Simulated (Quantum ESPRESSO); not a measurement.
A run of Quantum ESPRESSO 7.5:

pw.in

```
&CONTROL
  calculation = 'scf'
  prefix = 'pwscf'
  outdir = './tmp'
  pseudo_dir = './pseudo'
  tprnfor = .true.
  tstress = .true.
  disk_io = 'low'
/
&SYSTEM
  ibrav = 0
  celldm(1) = 8
  nat = 5
  ntyp = 3
  ecutwfc = 88
  nbnd = 34
  input_dft = 'r2scan'
  occupations = 'smearing'
  smearing = 'fd'
  degauss = 0.00367493
  nosym = .true.
/
&ELECTRONS
  conv_thr = 1d-08
  electron_maxstep = 120
  mixing_beta = 0.5
/
ATOMIC_SPECIES
In   114.8180 In_ONCV_PBE-1.2.upf
Cu    63.5460 Cu_ONCV_PBE-1.2.upf
O     15.9990 O_ONCV_PBE-1.2.upf
CELL_PARAMETERS alat
  0.4071573288650   0.2350723934242   1.3481274928821
 -0.4071573288650   0.2350723934242   1.3481274928821
  0.0000000000000  -0.4701447868484   1.3481274928821
ATOMIC_POSITIONS crystal
In     0.4978310000    0.4978310000    0.4978310000
Cu     0.0030530000    0.0030530000    0.0030530000
O      0.3433280000    0.3433280000    0.3433280000
O      0.8934120000    0.8934120000    0.8934120000
O      0.1119100000    0.1119100000    0.1119100000
K_POINTS automatic
4 4 4 0 0 0
```

The input bands.in:

```
&CONTROL
  calculation = 'bands'
  prefix = 'pwscf'
  outdir = './tmp'
  pseudo_dir = './pseudo'
  disk_io = 'low'
  verbosity = 'high'
/
&SYSTEM
  ibrav = 0
  celldm(1) = 8
  nat = 5
  ntyp = 3
  ecutwfc = 88
  nbnd = 34
  input_dft = 'r2scan'
  occupations = 'smearing'
  smearing = 'fd'
  degauss = 0.00367493
  nosym = .true.
/
&ELECTRONS
  conv_thr = 1d-08
  electron_maxstep = 120
  mixing_beta = 0.5
  diago_full_acc = .true.
  startingwfc = 'random'
/
ATOMIC_SPECIES
In   114.8180 In_ONCV_PBE-1.2.upf
Cu    63.5460 Cu_ONCV_PBE-1.2.upf
O     15.9990 O_ONCV_PBE-1.2.upf
CELL_PARAMETERS alat
  0.4071573288650   0.2350723934242   1.3481274928821
 -0.4071573288650   0.2350723934242   1.3481274928821
  0.0000000000000  -0.4701447868484   1.3481274928821
ATOMIC_POSITIONS crystal
In     0.4978310000    0.4978310000    0.4978310000
Cu     0.0030530000    0.0030530000    0.0030530000
O      0.3433280000    0.3433280000    0.3433280000
O      0.8934120000    0.8934120000    0.8934120000
O      0.1119100000    0.1119100000    0.1119100000
K_POINTS crystal
60
 0.0000000000  0.0000000000  0.0000000000 1
 0.0625000000  0.0000000000  0.0000000000 1
 0.1250000000  0.0000000000  0.0000000000 1
 0.1875000000  0.0000000000  0.0000000000 1
 0.2500000000  0.0000000000  0.0000000000 1
 0.3125000000  0.0000000000  0.0000000000 1
 0.3750000000  0.0000000000  0.0000000000 1
 0.4375000000  0.0000000000  0.0000000000 1
 0.5000000000  0.0000000000  0.0000000000 1
 0.5000000000  0.0373872990 -0.0373872990 1
 0.5000000000  0.0747745980 -0.0747745980 1
 0.5000000000  0.1121618969 -0.1121618969 1
 0.5000000000  0.1495491959 -0.1495491959 1
 0.5000000000  0.1869364949 -0.1869364949 1
 0.8130635051  0.5000000000  0.1869364949 1
 0.7782786712  0.5000000000  0.2217213288 1
 0.7434938373  0.5000000000  0.2565061627 1
 0.7087090034  0.5000000000  0.2912909966 1
 0.6739241695  0.5000000000  0.3260758305 1
 0.6391393356  0.5000000000  0.3608606644 1
 0.6043545017  0.5000000000  0.3956454983 1
 0.5695696678  0.5000000000  0.4304303322 1
 0.5347848339  0.5000000000  0.4652151661 1
 0.5000000000  0.5000000000  0.5000000000 1
 0.3750000000  0.3750000000  0.3750000000 1
 0.2500000000  0.2500000000  0.2500000000 1
 0.1250000000  0.1250000000  0.1250000000 1
 0.0000000000  0.0000000000  0.0000000000 1
 0.0312243861  0.0000000000 -0.0312243861 1
 0.0624487723  0.0000000000 -0.0624487723 1
 0.0936731584  0.0000000000 -0.0936731584 1
 0.1248975445  0.0000000000 -0.1248975445 1
 0.1561219307  0.0000000000 -0.1561219307 1
 0.1873463168  0.0000000000 -0.1873463168 1
 0.2185707029  0.0000000000 -0.2185707029 1
 0.2497950891  0.0000000000 -0.2497950891 1
 0.2810194752  0.0000000000 -0.2810194752 1
 0.3122438613  0.0000000000 -0.3122438613 1
 0.3434682474  0.0000000000 -0.3434682474 1
 0.6565317526  0.3434682474  0.0000000000 1
 0.6252254020  0.3747745980  0.0000000000 1
 0.5939190515  0.4060809485  0.0000000000 1
 0.5626127010  0.4373872990  0.0000000000 1
 0.5313063505  0.4686936495  0.0000000000 1
 0.5000000000  0.5000000000  0.0000000000 1
 0.6565317526  0.6565317526  0.1869364949 1
 0.6408785773  0.6408785773  0.2182428454 1
 0.6252254020  0.6252254020  0.2495491959 1
 0.6095722268  0.6095722268  0.2808555464 1
 0.5939190515  0.5939190515  0.3121618969 1
 0.5782658763  0.5782658763  0.3434682474 1
 0.5626127010  0.5626127010  0.3747745980 1
 0.5469595258  0.5469595258  0.4060809485 1
 0.5313063505  0.5313063505  0.4373872990 1
 0.5156531753  0.5156531753  0.4686936495 1
 0.5000000000  0.5000000000  0.5000000000 1
 0.5000000000  0.0000000000  0.0000000000 1
 0.6043545017  0.1144894158  0.1144894158 1
 0.7087090034  0.2289788316  0.2289788316 1
 0.8130635051  0.3434682474  0.3434682474 1
```

Potentials or basis: SG15 PBE 1.2.

The run is started by

```console
$ OMP_NUM_THREADS=1 mpirun -n 2 pw.x -nk 2 -in pw.in > pw.out
$ OMP_NUM_THREADS=1 mpirun -n 2 pw.x -nk 2 -in bands.in > bands.out
```

Hardware: 2 MPI ranks on Arm Neoverse V1, with other jobs on the host.

**Question.** Estimate the wall time of this run.

**Answer.** Run time: 31 min on 2 MPI ranks on Arm Neoverse V1 (shared host), peak memory 0.48 GiB a rank. Counts: scf iterations 17, k pools 2, bands 34, k points 36, g dense 44267.
